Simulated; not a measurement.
# FeGe: one candidate structure

Aim: relax FeGe from this start, structure listed in a database for this formula (C2/m, No. 12), and see where it ends.

Computed with an electronic-structure code (DFT PBE, scalar-relativistic, plane waves, PAW, unless a step's input says otherwise).

### Step 1. The system as given

Symmetry: C2/m, No. 12, monoclinic system. Conventional cell: a = 11.647 Å, b = 3.966 Å, c = 4.895 Å, α = 90.00°, β = 104.13°, γ = 90.00°. Fe (site symmetry 2/m) has 4 Fe at 2.45 to 2.62 Å and 6 Ge at 2.46 to 2.47 Å as nearest neighbours. Fe (site symmetry 2/m) has 6 Ge at 2.42 to 2.45 Å and 4 Fe at 2.45 to 2.64 Å as nearest neighbours. Fe (site symmetry m) is surrounded by 7 Ge at 2.43 to 2.75 Å and 4 Fe at 2.47 to 2.64 Å. Around Ge (site symmetry m) lie 6 Fe at 2.42 to 2.68 Å and 2 Ge at 2.68 Å. Around Ge (site symmetry m) lie 7 Fe at 2.45 to 2.75 Å.

Structure file:

```cif
data_structure
_symmetry_space_group_name_H-M 'P 1'
_symmetry_Int_Tables_number 1
_cell_length_a 6.1519
_cell_length_b 6.1519
_cell_length_c 4.8950
_cell_angle_alpha 103.363
_cell_angle_beta 103.363
_cell_angle_gamma 37.612
_cell_volume 109.64
loop_
_atom_site_label
_atom_site_type_symbol
_atom_site_fract_x
_atom_site_fract_y
_atom_site_fract_z
_atom_site_occupancy
Fe1 Fe 0.00000 0.00000 0.00000 1
Fe2 Fe 0.00000 0.00000 0.50000 1
Fe3 Fe 0.79409 0.79409 0.63568 1
Fe4 Fe 0.20591 0.20591 0.36432 1
Ge1 Ge 0.18771 0.18771 0.84895 1
Ge2 Ge 0.81229 0.81229 0.15105 1
Ge3 Ge 0.43126 0.43126 0.70739 1
Ge4 Ge 0.56874 0.56874 0.29261 1
```

### Step 2. A first look at the start

input.yaml reads:

```yaml
crystal:
  lattice:
    - [5.8235100157, -1.9831577966, 0.0]
    - [5.8235100157, 1.9831577966, 0.0]
    - [-1.1951642388, 0.0, 4.746852323]
  atoms:
    - { symbol: Fe, position: [0.0, 0.0, 0.0], spin: 4.0 }
    - { symbol: Fe, position: [0.0, 0.0, 0.5], spin: 4.0 }
    - { symbol: Fe, position: [0.794095, 0.794095, 0.6356799], spin: 4.0 }
    - { symbol: Fe, position: [0.205905, 0.205905, 0.3643201], spin: 4.0 }
    - { symbol: Ge, position: [0.18771449, 0.18771449, 0.84894649] }
    - { symbol: Ge, position: [0.81228551, 0.81228551, 0.15105351] }
    - { symbol: Ge, position: [0.4312626, 0.4312626, 0.70739062] }
    - { symbol: Ge, position: [0.5687374, 0.5687374, 0.29260938] }
basis:
  ecutwfc: 420
kpoints:
  mp_grid: { grid: [6, 6, 4] }
hamiltonian:
  xc: pbe
scf:
  occupations: { method: gaussian, width: 0.1 }
  lower_state_search: "off"
output:
  forces: true
  stress: true
  eigenvalues: true
  populations: true
magnetization:
  spin_polarized: true
```

Run with:

```sh
$ dft run input.yaml --threads 4 --pin off --max-ram 10240MiB --backend cpu --events-out ev --progress --plain --runs-dir out
```

Output:

```text
[... 52 lines left out ...]
SCF 1 converged in 22 iterations: F = -35102.607913 eV  dr2 = 3.26e-8
SCF converged after 22 iterations
Magnetization: 5.7756 μB (62.8878 up, 57.1122 down)
Absolute magnetization: 6.6798 μB (∫|ρ↑−ρ↓|, with the PAW one-centre terms)
Spin contamination: 0.1883 ħ² per cell (⟨S²⟩ above its minimum at these occupations)
Per-site moments (μB) at R_I (Å): [(1.467201488961135, 1.009593740184204), (1.0351911550440138, 0.9997450386254172), (1.792790199294219, 1.0034749765676263), (1.7927901992942186, 1.0034749765676265), (-0.05236134588245941, 0.9997450386254175), (-0.05236134588245939, 0.9997450386254172), (-0.0466294594704463, 1.0105250592143353), (-0.04662945947044582, 1.0105250592143353)]
Free energy (F): -35102.607913 eV
Harris-Foulkes:  -35102.607913 eV  (|F-HF|=3.11e-8)
Internal energy: -35102.579112 eV  (E = F + TS)
E sigma→0 (E₀):  -35102.593513 eV
Entropy (-TS):   -0.028801 eV (-3.600 meV/atom)
Fermi energy:    15.646298 eV
--- Per-component energies (eV) ---
  E_band       = -1250.018658
  E_kinetic    = 1865.164571
  E_local      = -17720.368962  (includes V_loc(G=0)·N_el)
  E_nonlocal   = 2547.394776
  E_hartree    = 7690.806994
  E_xc         = -778.877847
  E_vxc        = -872.880090  (∫ρ·V_xc dr)
  E_paw        = -13546.878281  (= ΣΔE_a)
  E_vpaw       = -2450.944046  (= ΣTr[D̂ρ^β])
  E_aug_tail   = 0.004662  (compensation charges beyond the density's cutoff)
  E_ewald      = -15159.825026
  E_smearing   = -0.028801  (= −TS)
  E_closure    = 0.000000  (closes the sum)
  Σ components = -35102.607913   (vs F -35102.607913, Δ=0.00e0)
--- Forces (eV/Å), atoms counted from 1 ---
  atom   1  Fe     0.00000000     0.00000000     0.00000000
  atom   2  Fe    -0.00000000     0.00000000     0.00000000
  atom   3  Fe     0.06870752    -0.00000000     0.16305288
  atom   4  Fe    -0.06870752     0.00000000    -0.16305288
  atom   5  Ge    -0.23556263     0.00000000    -0.20547288
  atom   6  Ge     0.23556263    -0.00000000     0.20547288
  atom   7  Ge     0.11792742     0.00000000    -0.24683063
  atom   8  Ge    -0.11792742    -0.00000000     0.24683063
  max |Σ_I F_I| component: 2.78e-17 eV/Å
--- Stress (GPa, compression-positive) ---
        2.446485      -0.000000       0.282455
       -0.000000      -0.617584      -0.000000
        0.282456      -0.000000       0.233737
  P = ⅓ Tr σ = 0.6875 GPa (6.875 kbar)
--- Band table (eV; the first three rows and the last of 94) ---
  k-point 0 ↑: bands = ["-72.3477", "-72.3146", "-72.0858", "-71.6327", "-38.5219", "-38.4678", "-38.4405", "-38.3903", "-38.3558", "-38.3553", "-38.3417", "-38.0983", "-38.0317", "-37.9222", "-37.6144", "-37.5906", "-9.1226", "-9.0879", "-9.0501", "-9.0357", "-9.0216", "-9.0089", "-8.9896", "-8.9873", "-8.9851", "-8.9760", "-8.9637", "-8.9515", "-8.9507", "-8.9483", "-8.9323", "-8.9231", "-8.9208", "-8.9131", "-8.9101", "-8.8788", "2.8648", "6.1814", "7.3337", "8.0378", "10.1598", "10.5072", "11.2604", "11.6393", "11.8365", "11.8595", "12.3168", "12.3609", "12.4366", "12.7255", "12.7867", "12.9195", "13.4523", "13.5787", "13.6843", "13.9602", "14.2575", "14.3355", "14.6800", "14.7192", "15.2135", "15.7509", "15.8671", "15.9188", "16.6273", "16.7738", "17.9070", "19.4662", "19.6465", "20.2382", "20.3392", "20.6570", "21.1579", "22.0582", "22.6702", "22.6720", "22.8093", "24.9032", "25.4467", "25.5784", "26.4253", "26.4915"]
  k-point 1 ↑: bands = ["-72.3476", "-72.3147", "-72.0854", "-71.6331", "-38.5219", "-38.4756", "-38.4128", "-38.3884", "-38.3574", "-38.3553", "-38.3383", "-38.0976", "-38.0314", "-37.9478", "-37.6147", "-37.5908", "-9.1220", "-9.0887", "-9.0482", "-9.0350", "-9.0236", "-9.0072", "-8.9921", "-8.9874", "-8.9813", "-8.9776", "-8.9648", "-8.9533", "-8.9490", "-8.9399", "-8.9389", "-8.9250", "-8.9186", "-8.9102", "-8.9041", "-8.8822", "3.2655", "5.9266", "6.7469", "8.0392", "9.7321", "10.5746", "11.3598", "11.6112", "11.6989", "12.0995", "12.3892", "12.4857", "12.5852", "12.7391", "12.7609", "13.0103", "13.3271", "13.4839", "13.9180", "13.9677", "14.2779", "14.4859", "14.5180", "15.0920", "15.1536", "15.8742", "15.9735", "16.3871", "16.6497", "17.0875", "18.1304", "18.5600", "18.8133", "19.4259", "20.0803", "20.4806", "20.9715", "22.2197", "23.4374", "23.8345", "24.3118", "24.4930", "25.1715", "25.8302", "26.3754", "26.5052"]
  k-point 2 ↑: bands = ["-72.3475", "-72.3147", "-72.0850", "-71.6335", "-38.5219", "-38.4798", "-38.3935", "-38.3719", "-38.3692", "-38.3553", "-38.3319", "-38.0958", "-38.0311", "-37.9770", "-37.6151", "-37.5911", "-9.1214", "-9.0895", "-9.0461", "-9.0342", "-9.0204", "-9.0112", "-9.0016", "-8.9872", "-8.9778", "-8.9680", "-8.9633", "-8.9565", "-8.9516", "-8.9396", "-8.9372", "-8.9236", "-8.9162", "-8.9116", "-8.8928", "-8.8906", "4.1851", "4.7302", "6.5499", "8.5351", "9.2756", "10.4086", "11.2519", "11.3481", "11.9340", "12.0284", "12.4664", "12.5632", "12.6670", "12.7319", "12.8776", "13.1831", "13.4137", "13.4773", "13.7948", "14.2173", "14.2624", "14.2641", "14.5789", "14.8840", "15.3619", "15.7782", "16.3310", "16.7112", "16.8586", "17.9611", "18.2012", "18.5776", "18.7208", "18.8929", "19.7514", "19.9334", "20.3648", "22.5413", "23.3372", "23.3567", "23.9427", "25.0300", "25.6036", "25.9448", "26.0022", "27.1231"]
  k-point 46 ↓: bands = ["-70.4369", "-70.3893", "-70.2772", "-70.2422", "-36.6677", "-36.6097", "-36.5722", "-36.5089", "-36.4924", "-36.4821", "-36.4648", "-36.4418", "-36.4374", "-36.3241", "-36.2769", "-36.2608", "-9.1344", "-9.0962", "-9.0582", "-9.0524", "-9.0327", "-9.0271", "-9.0088", "-9.0023", "-8.9946", "-8.9761", "-8.9750", "-8.9675", "-8.9596", "-8.9585", "-8.9428", "-8.9418", "-8.9290", "-8.9226", "-8.9069", "-8.9036", "4.5112", "5.1628", "5.6163", "7.0207", "11.1374", "11.8789", "12.3211", "12.4424", "12.4592", "12.6146", "12.9356", "12.9925", "13.4193", "13.7173", "13.7523", "14.0596", "14.3979", "15.0705", "15.1984", "15.2945", "15.4805", "15.7192", "15.8942", "16.4341", "16.8356", "17.0750", "17.1187", "17.5451", "17.6398", "18.7233", "18.9163", "19.0902", "19.3943", "20.2887", "20.3672", "20.9850", "21.0481", "21.4144", "22.6367", "22.8126", "23.4261", "23.6667", "24.3473", "24.8752", "25.5231", "25.7160"]
--- Löwdin populations: 8 sites ---
  site symbol       q [e]    m [muB]
     0     Fe     15.6135     1.4990
     1     Fe     15.6644     1.0712
     2     Fe     15.5583     1.8294
     3     Fe     15.5583     1.8294
     4     Ge     14.2248    -0.1109
     5     Ge     14.2248    -0.1109
     6     Ge     14.2604    -0.0943
     7     Ge     14.2604    -0.0943
  spilling = 0.005293 (of n_electrons = 120.000000)
```

Run time: 42 s. Hardware: 4 threads of Intel Xeon Platinum 8259CL at 2.50GHz (Skylake/Cascade Lake), shared host; peak memory 1 GiB.

By site:

| atom | moment in the atom's sphere (μB) | Löwdin electrons |
| --- | --- | --- |
| Fe1 | 1.47 | 15.61 |
| Fe2 | 1.04 | 15.66 |
| Fe3 | 1.79 | 15.56 |
| Fe4 | 1.79 | 15.56 |
| Ge5 | -0.05 | 14.22 |
| Ge6 | -0.05 | 14.22 |
| Ge7 | -0.05 | 14.26 |
| Ge8 | -0.05 | 14.26 |

The Löwdin counts miss 0.64 of the 120 electrons, which the atomic orbitals do not span, so they are no charges.

The probe gives pressure 0.7 GPa, largest force 0.31 eV/Å, gap on this mesh none (metal). The gap decides the next run's mesh: 10×10×8 points.

(Part 1 of 2 ends here.)
